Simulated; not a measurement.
# TaRu: an energy map of one atom, part 2 of 2

This session takes TaRu and sets out to map the energy of atom 1 (Ta) over a plane.

DFT r2SCAN, scalar-relativistic, plane waves, PAW. The steps go on from the part before.

## (7) Point p = -0.450, q = -0.225

File input.yaml:

```yaml
crystal:
  lattice:
    - [3.187, 0.0, 0.0]
    - [0.0, 3.187, 0.0]
    - [0.0, 0.0, 3.187]
  atoms:
    - { symbol: Ta, position: [0.4001574987, 0.4001574987, 0.4294006903] }
    - { symbol: Ru, position: [0.0, 0.0, 0.0] }
basis:
  ecutwfc: 500
kpoints:
  mp_grid: { grid: [16, 16, 16] }
hamiltonian:
  xc: r2scan
scf:
  occupations: { method: gaussian, width: 0.15 }
output:
  forces: true
  stress: true
  eigenvalues: true
```

The run is started by

```console
> dft run input.yaml --threads 1 --pin off --max-ram 2560MiB --backend cpu --events-out ev --progress --plain --runs-dir out
```

Output:

```text
[... 36 lines left out ...]
SCF 1 converged in 8 iterations: F = -15834.848577 eV  dr2 = 2.55e-9
SCF converged after 8 iterations
Free energy (F): -15834.848577 eV
Harris-Foulkes:  -15834.848577 eV  (|F-HF|=6.02e-10)
Internal energy: -15834.817404 eV  (E = F + TS)
E sigma→0 (E₀):  -15834.832991 eV
Entropy (-TS):   -0.031173 eV (-15.587 meV/atom)
Fermi energy:    20.847267 eV
--- Per-component energies (eV) ---
  E_band       = -216.733933
  E_kinetic    = 886.246431
  E_local      = -2069.497859  (includes V_loc(G=0)·N_el)
  E_nonlocal   = 360.265729
  E_hartree    = 708.704516
  E_xc         = -389.649435
  E_vxc        = -490.577725  (∫ρ·V_xc dr)
  E_paw        = -11903.322804  (= ΣΔE_a)
  E_vpaw       = -350.842683  (= ΣTr[D̂ρ^β])
  E_aug_tail   = 0.000166  (compensation charges beyond the density's cutoff)
  E_vtau       = 30.262031  (kinetic-family band-sum trace: ∫τ·v_τ [+ j·A + Jᵃ·Aᵃ] dr)
  E_ewald      = -3426.496913
  E_core_change = -1.067236  (= ΣΔE_core)
  E_smearing   = -0.031173  (= −TS)
  E_closure    = 0.000000  (closes the sum)
  Σ components = -15834.848577   (vs F -15834.848577, Δ=0.00e0)
--- Forces (eV/Å), atoms counted from 1 ---
  atom   1  Ta     2.59410418     2.59410418     2.07393852
  atom   2  Ru    -2.59407403    -2.59407403    -2.07398057
  max |Σ_I F_I| component: 4.21e-5 eV/Å
--- Stress (GPa, compression-positive) ---
       11.835215       9.949784       8.666548
        9.949784      11.835215       8.666548
        8.666548       8.666548      17.508845
  P = ⅓ Tr σ = 13.7264 GPa (137.264 kbar)
--- Band table (eV; the first three rows and the last of 1098) ---
  k-point 0: bands = ["-54.3640", "-49.2786", "-23.8028", "-23.5450", "-23.5161", "-15.0504", "-15.0418", "-15.0240", "11.9669", "14.7547", "15.0200", "17.6473", "18.8046", "18.8354", "21.2720", "21.8649", "24.1253", "24.2720", "26.2056"]
  k-point 1: bands = ["-54.3635", "-49.2784", "-23.8039", "-23.5476", "-23.5155", "-15.0496", "-15.0477", "-15.0306", "12.0568", "14.8239", "15.0342", "17.6439", "18.7953", "18.8089", "21.1477", "21.8891", "24.2040", "24.2451", "25.9973"]
  k-point 2: bands = ["-54.3620", "-49.2780", "-23.8071", "-23.5547", "-23.5139", "-15.0786", "-15.0474", "-15.0351", "12.3215", "15.0228", "15.0763", "17.6379", "18.6634", "18.8190", "20.8814", "21.9517", "24.1309", "24.3296", "25.5624"]
  k-point 1097: bands = ["-54.3322", "-49.2491", "-23.9176", "-23.6504", "-23.6140", "-15.3019", "-15.2857", "-15.2623", "16.8694", "16.9206", "17.0464", "18.0685", "18.2841", "18.7159", "20.5155", "20.5569", "25.4481", "25.4512", "26.2434"]
```

Run time: 53 s. Hardware: 1 thread of Intel Xeon 6975P-C (Granite Rapids), shared host; peak memory 1.2 GiB.

## (8) At p = -0.225, q = -0.450

input.yaml, as its differences from that of step 7:

```diff
@@ -6,3 +6,3 @@
   atoms:
-    - { symbol: Ta, position: [0.4001574987, 0.4001574987, 0.4294006903] }
+    - { symbol: Ta, position: [0.4500787494, 0.4500787494, 0.3588013806] }
     - { symbol: Ru, position: [0.0, 0.0, 0.0] }
```

The run is started by

```console
> dft run input.yaml --threads 1 --pin off --max-ram 2560MiB --backend cpu --events-out ev --progress --plain --runs-dir out
```

Output:

```text
[... 36 lines left out ...]
SCF 1 converged in 8 iterations: F = -15834.953386 eV  dr2 = 6.06e-9
SCF converged after 8 iterations
Free energy (F): -15834.953386 eV
Harris-Foulkes:  -15834.953386 eV  (|F-HF|=5.46e-12)
Internal energy: -15834.925524 eV  (E = F + TS)
E sigma→0 (E₀):  -15834.939455 eV
Entropy (-TS):   -0.027862 eV (-13.931 meV/atom)
Fermi energy:    20.839751 eV
--- Per-component energies (eV) ---
  E_band       = -216.844562
  E_kinetic    = 885.681511
  E_local      = -2063.233712  (includes V_loc(G=0)·N_el)
  E_nonlocal   = 359.903583
  E_hartree    = 705.800610
  E_xc         = -389.566994
  E_vxc        = -490.441012  (∫ρ·V_xc dr)
  E_paw        = -11903.139711  (= ΣΔE_a)
  E_vpaw       = -350.596354  (= ΣTr[D̂ρ^β])
  E_aug_tail   = 0.000169  (compensation charges beyond the density's cutoff)
  E_vtau       = 30.237838  (kinetic-family band-sum trace: ∫τ·v_τ [+ j·A + Jᵃ·Aᵃ] dr)
  E_ewald      = -3429.303744
  E_core_change = -1.067236  (= ΣΔE_core)
  E_smearing   = -0.027862  (= −TS)
  E_closure    = -0.000000  (closes the sum)
  Σ components = -15834.953386   (vs F -15834.953386, Δ=0.00e0)
--- Forces (eV/Å), atoms counted from 1 ---
  atom   1  Ta     1.52053971     1.52053971     2.45940356
  atom   2  Ru    -1.52057819    -1.52057819    -2.45933443
  max |Σ_I F_I| component: 6.91e-5 eV/Å
--- Stress (GPa, compression-positive) ---
       17.472642       4.238540       6.347250
        4.238540      17.472642       6.347250
        6.347252       6.347252       0.572249
  P = ⅓ Tr σ = 11.8392 GPa (118.392 kbar)
--- Band table (eV; the first three rows and the last of 1098) ---
  k-point 0: bands = ["-54.3755", "-49.2914", "-23.7398", "-23.6151", "-23.5216", "-15.0706", "-15.0388", "-15.0349", "11.9618", "14.4669", "15.3942", "17.5739", "18.9054", "18.9139", "20.5907", "22.5312", "24.0822", "24.2414", "26.1156"]
  k-point 1: bands = ["-54.3751", "-49.2910", "-23.7400", "-23.6145", "-23.5248", "-15.0828", "-15.0384", "-15.0353", "12.0504", "14.4954", "15.4568", "17.5843", "18.8901", "18.8912", "20.6201", "22.3845", "23.9438", "24.1809", "26.0195"]
  k-point 2: bands = ["-54.3741", "-49.2900", "-23.7407", "-23.6128", "-23.5337", "-15.1182", "-15.0374", "-15.0355", "12.3107", "14.5786", "15.6344", "17.6137", "18.8221", "18.8515", "20.7059", "22.0142", "23.5748", "23.9866", "25.8174"]
  k-point 1097: bands = ["-54.3445", "-49.2609", "-23.8523", "-23.7243", "-23.6130", "-15.3329", "-15.2791", "-15.2746", "16.7619", "16.8404", "16.9651", "18.0666", "18.5439", "18.6979", "20.5175", "20.6136", "25.3430", "25.4708", "26.6871"]
```

Run time: 51 s. Hardware: 1 thread of Intel Xeon 6975P-C (Granite Rapids), shared host; peak memory 1.2 GiB.

## (9) At p = -0.225, q = 0.000

input.yaml, as its differences from that of step 8:

```diff
@@ -6,3 +6,3 @@
   atoms:
-    - { symbol: Ta, position: [0.4500787494, 0.4500787494, 0.3588013806] }
+    - { symbol: Ta, position: [0.4500787494, 0.4500787494, 0.5] }
     - { symbol: Ru, position: [0.0, 0.0, 0.0] }
```

The run is started by

```console
> dft run input.yaml --threads 1 --pin off --max-ram 2560MiB --backend cpu --events-out ev --progress --plain --runs-dir out
```

Output:

```text
[... 36 lines left out ...]
SCF 1 converged in 8 iterations: F = -15835.535856 eV  dr2 = 3.39e-9
SCF converged after 8 iterations
Free energy (F): -15835.535856 eV
Harris-Foulkes:  -15835.535856 eV  (|F-HF|=5.44e-10)
Internal energy: -15835.503163 eV  (E = F + TS)
E sigma→0 (E₀):  -15835.519509 eV
Entropy (-TS):   -0.032693 eV (-16.346 meV/atom)
Fermi energy:    20.997986 eV
--- Per-component energies (eV) ---
  E_band       = -216.659760
  E_kinetic    = 880.511232
  E_local      = -1981.228418  (includes V_loc(G=0)·N_el)
  E_nonlocal   = 357.604172
  E_hartree    = 667.083385
  E_xc         = -388.470422
  E_vxc        = -488.730282  (∫ρ·V_xc dr)
  E_paw        = -11901.960770  (= ΣΔE_a)
  E_vpaw       = -349.023674  (= ΣTr[D̂ρ^β])
  E_aug_tail   = 0.000163  (compensation charges beyond the density's cutoff)
  E_vtau       = 30.040139  (kinetic-family band-sum trace: ∫τ·v_τ [+ j·A + Jᵃ·Aᵃ] dr)
  E_ewald      = -3467.975268
  E_core_change = -1.067236  (= ΣΔE_core)
  E_smearing   = -0.032693  (= −TS)
  E_closure    = 0.000000  (closes the sum)
  Σ components = -15835.535856   (vs F -15835.535856, Δ=0.00e0)
--- Forces (eV/Å), atoms counted from 1 ---
  atom   1  Ta     0.79272059     0.79272059     0.00000000
  atom   2  Ru    -0.79277509    -0.79277509     0.00000000
  max |Σ_I F_I| component: 5.45e-5 eV/Å
--- Stress (GPa, compression-positive) ---
       -4.642372       1.347031       0.000000
        1.347031      -4.642372       0.000000
        0.000000       0.000000      -2.666929
  P = ⅓ Tr σ = -3.9839 GPa (-39.839 kbar)
--- Band table (eV; the first three rows and the last of 657) ---
  k-point 0: bands = ["-54.3953", "-49.4846", "-23.6162", "-23.6081", "-23.5630", "-15.1842", "-15.1810", "-15.1733", "11.8223", "14.8815", "15.0156", "18.3056", "18.6145", "18.6213", "21.7957", "22.1460", "24.8963", "24.9364", "25.3609"]
  k-point 1: bands = ["-54.3949", "-49.4843", "-23.6156", "-23.6120", "-23.5623", "-15.1864", "-15.1840", "-15.1810", "11.9124", "14.9496", "15.0528", "18.2951", "18.6116", "18.6363", "21.6626", "22.1801", "24.7431", "24.9002", "25.0703"]
  k-point 2: bands = ["-54.3938", "-49.4834", "-23.6229", "-23.6136", "-23.5604", "-15.2234", "-15.1833", "-15.1812", "12.1778", "15.1450", "15.1634", "18.2688", "18.5838", "18.6976", "21.3064", "22.2722", "24.3429", "24.4085", "24.8020"]
  k-point 656: bands = ["-54.3699", "-49.4485", "-23.7026", "-23.6949", "-23.6467", "-15.4542", "-15.4512", "-15.4409", "16.9582", "16.9592", "16.9712", "17.9700", "18.0776", "18.1082", "20.7332", "20.7499", "25.4779", "25.4939", "28.0537"]
```

Run time: 30 s. Hardware: 1 thread of Intel Xeon 6975P-C (Granite Rapids), shared host; peak memory 0.87 GiB.

## (10) p = 0.000, q = -0.225

input.yaml, as its differences from that of step 9:

```diff
@@ -6,3 +6,3 @@
   atoms:
-    - { symbol: Ta, position: [0.4500787494, 0.4500787494, 0.5] }
+    - { symbol: Ta, position: [0.5, 0.5, 0.4294006903] }
     - { symbol: Ru, position: [0.0, 0.0, 0.0] }
```

The run is started by

```console
> dft run input.yaml --threads 1 --pin off --max-ram 2560MiB --backend cpu --events-out ev --progress --plain --runs-dir out
```

Output:

```text
[... 37 lines left out ...]
SCF 1 converged in 8 iterations: F = -15835.539928 eV  dr2 = 2.07e-9
SCF converged after 8 iterations
Free energy (F): -15835.539928 eV
Harris-Foulkes:  -15835.539928 eV  (|F-HF|=1.40e-9)
Internal energy: -15835.508414 eV  (E = F + TS)
E sigma→0 (E₀):  -15835.524171 eV
Entropy (-TS):   -0.031514 eV (-15.757 meV/atom)
Fermi energy:    21.000349 eV
--- Per-component energies (eV) ---
  E_band       = -216.669172
  E_kinetic    = 880.475759
  E_local      = -1980.824185  (includes V_loc(G=0)·N_el)
  E_nonlocal   = 357.583410
  E_hartree    = 666.894027
  E_xc         = -388.464275
  E_vxc        = -488.719649  (∫ρ·V_xc dr)
  E_paw        = -11901.950938  (= ΣΔE_a)
  E_vpaw       = -349.010592  (= ΣTr[D̂ρ^β])
  E_aug_tail   = 0.000173  (compensation charges beyond the density's cutoff)
  E_vtau       = 30.038114  (kinetic-family band-sum trace: ∫τ·v_τ [+ j·A + Jᵃ·Aᵃ] dr)
  E_ewald      = -3468.155148
  E_core_change = -1.067236  (= ΣΔE_core)
  E_smearing   = -0.031514  (= −TS)
  E_closure    = 0.000000  (closes the sum)
  Σ components = -15835.539928   (vs F -15835.539928, Δ=0.00e0)
--- Forces (eV/Å), atoms counted from 1 ---
  atom   1  Ta    -0.00000000     0.00000000     1.02582006
  atom   2  Ru     0.00000000     0.00000000    -1.02585134
  max |Σ_I F_I| component: 3.13e-5 eV/Å
--- Stress (GPa, compression-positive) ---
       -2.619991       0.000000       0.000000
        0.000000      -2.619991       0.000000
        0.000000       0.000000      -7.087199
  P = ⅓ Tr σ = -4.1091 GPa (-41.091 kbar)
--- Band table (eV; the first three rows and the last of 405) ---
  k-point 0: bands = ["-54.3946", "-49.4879", "-23.6092", "-23.6092", "-23.5660", "-15.1938", "-15.1761", "-15.1761", "11.8216", "14.8165", "15.0853", "18.2967", "18.6268", "18.6268", "21.6359", "22.3139", "24.9228", "24.9228", "25.3328"]
  k-point 1: bands = ["-54.3942", "-49.4875", "-23.6085", "-23.6085", "-23.5698", "-15.2068", "-15.1761", "-15.1761", "11.9110", "14.8585", "15.1508", "18.3222", "18.6142", "18.6142", "21.6692", "22.2138", "24.6431", "24.6431", "25.2772"]
  k-point 2: bands = ["-54.3932", "-49.4865", "-23.6065", "-23.6065", "-23.5808", "-15.2437", "-15.1759", "-15.1759", "12.1745", "14.9833", "15.3377", "18.3967", "18.5807", "18.5807", "21.7614", "21.9276", "24.0022", "24.0022", "25.1181"]
  k-point 404: bands = ["-54.3692", "-49.4517", "-23.6960", "-23.6960", "-23.6489", "-15.4661", "-15.4442", "-15.4442", "16.9490", "16.9490", "16.9688", "18.0010", "18.0888", "18.0888", "20.7274", "20.7582", "25.4596", "25.5061", "28.1012"]
```

Run time: 24 s. Hardware: 1 thread of Intel Xeon 6975P-C (Granite Rapids), shared host; peak memory 0.69 GiB.

## (11) Point p = -0.225, q = -0.225

input.yaml, as its differences from that of step 10:

```diff
@@ -6,3 +6,3 @@
   atoms:
-    - { symbol: Ta, position: [0.5, 0.5, 0.4294006903] }
+    - { symbol: Ta, position: [0.4500787494, 0.4500787494, 0.4294006903] }
     - { symbol: Ru, position: [0.0, 0.0, 0.0] }
```

The run is started by

```console
> dft run input.yaml --threads 1 --pin off --max-ram 2560MiB --backend cpu --events-out ev --progress --plain --runs-dir out
```

Output:

```text
Warning: RAYON_NUM_THREADS=1 ignored (pool sized by the plan → 1); use --threads N
Engine: dft, x86_64-unknown-linux-gnu
Pseudopotentials: kind: paw
Pseudopotential: Ta, paw, valence charge 13, recommended cutoff 500 eV (meta_gga), Ta.paw
Pseudopotential: Ru, paw, valence charge 16, recommended cutoff 500 eV (meta_gga), Ru.paw
Functional definition: r2SCAN
  parameter k0 = 0.174
  parameter k1 = 0.065
  parameter a1 = 4.9479
  exchange = r2scan_x(k0 = k0, k1 = k1, a1 = a1)
  correlation = r2scan_c
Crystal: 2 atoms, lattice volume = 32.370 Å³
Basis set: ecut = 500 eV, 799 PW (Γ), exchange–correlation on 96×96×96 points (64 copies of the dense FFT grid, shifted against one another)
Bands: 19, of which v1, the nominal top of the filled ones, is band 15 counted from 1 (14 counted from 0)
Symmetry: 2 space group operations
Space group: Cm (ITA 8), of the structure as read, at distance tolerance 3.2e-5 Å
k-points: 1098 of 4096 (time reversal used)
Non-local potential: Ta, projectors of the file, l = 0: 3, l = 1: 2, l = 2: 2, l = 3: 1
Non-local potential: Ru, projectors of the file, l = 0: 3, l = 1: 2, l = 2: 2, l = 3: 1
PAW form: soft (Blöchl's): semilocal exchange-correlation on the pseudo side does not see the compensation charge
PAW frozen core: Ta, regenerated for the run's functional (the file was generated under x = pbe(κ = 0.804, μ = 0.2195149727645171), c = pbe(β = 0.06672455060314922))
PAW frozen core: Ru, regenerated for the run's functional (the file was generated under x = pbe(κ = 0.804, μ = 0.2195149727645171), c = pbe(β = 0.06672455060314922))
PAW one-centre angular grid: Ta, 590 points (default); XC on 160 Gauss nodes
PAW one-centre angular grid: Ru, 590 points (default); XC on 160 Gauss nodes
Initial density: superposition of atomic densities (neutral atoms: chi_scale 0, normalization atom), corrected by the library's trained network
Initial wavefunctions: pseudopotential atomic-orbital guess
Functional: x = r2scan, c = r2scan; τ floored in thin density (d = 2e-4 eV/Å³)
SCF iter   1: F=—  HF=-15835.381618 eV  |F-HF|=—  |Δ(HF+E_count)|=         —  Δρ=1.36e-2  dr2=5.63e-2  dr2_τ=4.07e-2  ethr=1.77e-3  ⟨swp⟩=5.1  Hψ=91866  notcnv=0
preconditioner: auto → none  [metal: Δε(μ)=0.001 eV  Ē_g=5.858 eV  σ=0.150 eV  W_gap=0.00  n_scr=6 (ndim 8)  ℏωp=23.5 eV  f_vac=0.000  D(μ)=2.66/eV (n_scr^D=26)  sad-step TF]
SCF iter   2: F=—  HF=-15835.398757 eV  |F-HF|=—  |Δ(HF+E_count)|=   1.71e-2  Δρ=8.10e-3  dr2=3.47e-2  dr2_τ=6.63e-3  ethr=1.94e-4  ⟨swp⟩=2.0  Hψ=38675  notcnv=0
SCF iter   3: F=—  HF=-15835.396536 eV  |F-HF|=—  |Δ(HF+E_count)|=   2.22e-3  Δρ=4.40e-3  dr2=3.19e-3  dr2_τ=4.79e-4  ethr=1.20e-4  ⟨swp⟩=1.3  Hψ=21865  notcnv=0
SCF iter   4: F=—  HF=-15835.397064 eV  |F-HF|=—  |Δ(HF+E_count)|=   5.28e-4  Δρ=8.57e-4  dr2=1.44e-4  dr2_τ=1.06e-5  ethr=1.10e-5  ⟨swp⟩=2.4  Hψ=33148  notcnv=0
SCF iter   5: F=—  HF=-15835.397117 eV  |F-HF|=—  |Δ(HF+E_count)|=   5.29e-5  Δρ=2.40e-4  dr2=2.12e-5  dr2_τ=2.22e-6  ethr=4.96e-7  ⟨swp⟩=2.2  Hψ=28443  notcnv=0
SCF iter   6: F=—  HF=-15835.397122 eV  |F-HF|=—  |Δ(HF+E_count)|=   5.23e-6  Δρ=1.05e-4  dr2=4.74e-6  dr2_τ=2.29e-7  ethr=7.32e-8  ⟨swp⟩=2.2  Hψ=29860  notcnv=0
SCF iter   7: F=—  HF=-15835.397122 eV  |F-HF|=—  |Δ(HF+E_count)|=   2.96e-7  Δρ=2.64e-5  dr2=3.18e-7  dr2_τ=8.53e-9  ethr=1.64e-8  ⟨swp⟩=1.0  Hψ=20846  notcnv=0
SCF iter   8: F=-15835.397122 eV  HF=-15835.397122 eV  |F-HF|=3.87e-9  |Δ(HF+E_count)|=   1.09e-8  Δρ=4.63e-6  dr2=6.47e-9  dr2_τ=1.04e-9  ethr=3.45e-10  ⟨swp⟩=4.8  Hψ=75402  notcnv=0
SCF 1 converged in 8 iterations: F = -15835.397122 eV  dr2 = 6.47e-9
SCF converged after 8 iterations
Free energy (F): -15835.397122 eV
Harris-Foulkes:  -15835.397122 eV  (|F-HF|=3.87e-9)
Internal energy: -15835.366772 eV  (E = F + TS)
E sigma→0 (E₀):  -15835.381947 eV
Entropy (-TS):   -0.030350 eV (-15.175 meV/atom)
Fermi energy:    20.926858 eV
--- Per-component energies (eV) ---
  E_band       = -216.664930
  E_kinetic    = 881.899555
  E_local      = -2002.773572  (includes V_loc(G=0)·N_el)
  E_nonlocal   = 358.212282
  E_hartree    = 677.261358
  E_xc         = -388.760747
  E_vxc        = -489.194296  (∫ρ·V_xc dr)
  E_paw        = -11902.270987  (= ΣΔE_a)
  E_vpaw       = -349.434405  (= ΣTr[D̂ρ^β])
  E_aug_tail   = 0.000169  (compensation charges beyond the density's cutoff)
  E_vtau       = 30.099554  (kinetic-family band-sum trace: ∫τ·v_τ [+ j·A + Jᵃ·Aᵃ] dr)
  E_ewald      = -3457.867594
  E_core_change = -1.067236  (= ΣΔE_core)
  E_smearing   = -0.030350  (= −TS)
  E_closure    = 0.000000  (closes the sum)
  Σ components = -15835.397122   (vs F -15835.397122, Δ=0.00e0)
--- Forces (eV/Å), atoms counted from 1 ---
  atom   1  Ta     0.96689532     0.96689532     1.31816879
  atom   2  Ru    -0.96689539    -0.96689539    -1.31814171
  max |Σ_I F_I| component: 2.71e-5 eV/Å
--- Stress (GPa, compression-positive) ---
        0.744913       1.992182       2.587208
        1.992182       0.744913       2.587208
        2.587208       2.587208      -1.431432
  P = ⅓ Tr σ = 0.0195 GPa (0.195 kbar)
--- Band table (eV; the first three rows and the last of 1098) ---
  k-point 0: bands = ["-54.4036", "-49.4075", "-23.6864", "-23.5906", "-23.5702", "-15.1278", "-15.1209", "-15.1185", "11.8590", "14.8701", "15.0040", "18.1081", "18.6871", "18.6915", "21.6724", "21.9988", "24.6803", "24.7097", "25.5733"]
  k-point 1: bands = ["-54.4032", "-49.4071", "-23.6872", "-23.5900", "-23.5728", "-15.1403", "-15.1207", "-15.1190", "11.9487", "14.9047", "15.0708", "18.1120", "18.6733", "18.6940", "21.7039", "21.8662", "24.5374", "24.5798", "25.4150"]
  k-point 2: bands = ["-54.4021", "-49.4062", "-23.6895", "-23.5881", "-23.5795", "-15.1768", "-15.1199", "-15.1192", "12.2128", "15.0071", "15.2619", "18.1207", "18.6333", "18.7064", "21.5152", "21.7904", "24.0890", "24.2307", "25.1517"]
  k-point 1097: bands = ["-54.3770", "-49.3724", "-23.7797", "-23.6803", "-23.6577", "-15.3940", "-15.3846", "-15.3822", "16.9337", "16.9503", "16.9611", "18.0180", "18.0929", "18.2917", "20.6769", "20.6908", "25.4888", "25.5035", "27.4691"]
```

It took 55 s on 1 thread of Intel Xeon 6975P-C (Granite Rapids), shared host; peak memory 1.2 GiB.

## (12) The scan collected

Energy above the undisturbed cell in eV/cell; points alike by symmetry are filled in, and a dash was not computed:

| p \ q | -0.450 | -0.225 | 0.000 | 0.225 | 0.450 |
| --- | --- | --- | --- | --- | --- |
| -0.450 | 1.489 | 0.798 | 0.580 | 0.798 | 1.489 |
| -0.225 | 0.694 | 0.250 | 0.111 | 0.250 | 0.694 |
| 0.000 | 0.454 | 0.107 | 0.000 | 0.107 | 0.454 |
| 0.225 | 0.694 | 0.250 | 0.111 | 0.250 | 0.694 |
| 0.450 | 1.489 | 0.798 | 0.580 | 0.798 | 1.489 |

Pressure in GPa:

| p \ q | -0.450 | -0.225 | 0.000 | 0.225 | 0.450 |
| --- | --- | --- | --- | --- | --- |
| -0.450 | 28.4 | 13.7 | 8.4 | 13.7 | 28.4 |
| -0.225 | 11.8 | 0.0 | -4.0 | 0.0 | 11.8 |
| 0.000 | 6.5 | -4.1 | -7.6 | -4.1 | 6.5 |
| 0.225 | 11.8 | 0.0 | -4.0 | 0.0 | 11.8 |
| 0.450 | 28.4 | 13.7 | 8.4 | 13.7 | 28.4 |

## (13) Outcome

What follows sums up all 2 parts.

```
                         quantity                                       value
                    highest point  1.489 eV/cell at (p, q) = (-0.450, -0.450)
lowest point away from the origin            0.107 eV/cell at (0.000, -0.225)
```

What this shows: The undisturbed cell is the lowest computed point. Spin-orbit coupling is left out for Ta.
